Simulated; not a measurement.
**NbVC2 under changes of volume**

One of the cells (10.328 Å³/atom); the others are scaled copies at fixed shape and fractional positions:

```
Nb V C
1.0
     1.54323    0.89099    5.00750
    -1.54323    0.89099    5.00750
     0.00000   -1.78197    5.00750
Nb V C
1 1 2
Cartesian
  0.0000 0.0000 0.0000
  0.0000 0.0000 7.5113
  0.0000 0.0000 3.6719
  0.0000 0.0000 11.3506
```

The cell comes from a database or a generator and needn't be the stable form of this composition.

- Program: an electronic-structure code
- Functional: r2SCAN
- Potentials or basis: built-in PAW
- Cutoff: 500 eV (not typed: the program's choice for these potentials)
- k mesh: 10 × 10 × 10
- Occupations: fermi-dirac, width 0.05 eV
- Spin: collinear spin, ferromagnetic start
- Starting moments: [0.0, 2.0, 0.0, 0.0] μB

| volume (Å³/atom) | energy over the lowest point (meV/atom) | pressure (GPa) | largest force (eV/Å) |
| --- | --- | --- | --- |
| 9.708 | 16.25 | 13.7 | 0.041 |
| 9.915 | 3.57 | 6.2 | 0.110 |
| 10.121 | 0.00 | -0.5 | 0.174 |
| 10.328 | 4.63 | -6.5 | 0.233 |
| 10.535 | 16.63 | -11.9 | 0.287 |
| 10.741 | ? | ? | ? |

Problem. What does the run at 10.741 Å³/atom give?

Solution. Energy over the lowest point 35.28 meV/atom; pressure -16.8 GPa; largest force 0.337 eV/Å.

Worked out: A Birch-Murnaghan fit of order 3 (a polynomial in V^(-2/3)) to the other rows has its minimum at 10.10 Å³/atom with B0 = V·E''(V) = 313 GPa and B' = 4.2 at fixed shape and positions, which overstates the stiffness. It gives 35.18 meV/atom at 10.741 Å³/atom, against the run's 35.28, and -dE/dV = -16.8 GPa, against -16.8.

Energies are extrapolated to zero smearing.

Caveats: the magnetic or orbital state may not be the lowest; the PAW data sets come from PBE, with cores solved anew for the run's functional, which leaves a small shift of forces and pressure; the starting moments weren't kept.

Timing: 6 timed runs behind this (r2SCAN single point; inputs of 4 atoms) took 27 to 72 s of wall time each (median 66 s), on 2 threads of Intel Xeon Platinum 8375C (Ice Lake). Launch command: `dft run input.yaml --threads 2 --pin off --max-ram 5632MiB --backend cpu --events-out ev --progress --plain --runs-dir out`. The hosts were shared, and the program was a development build.
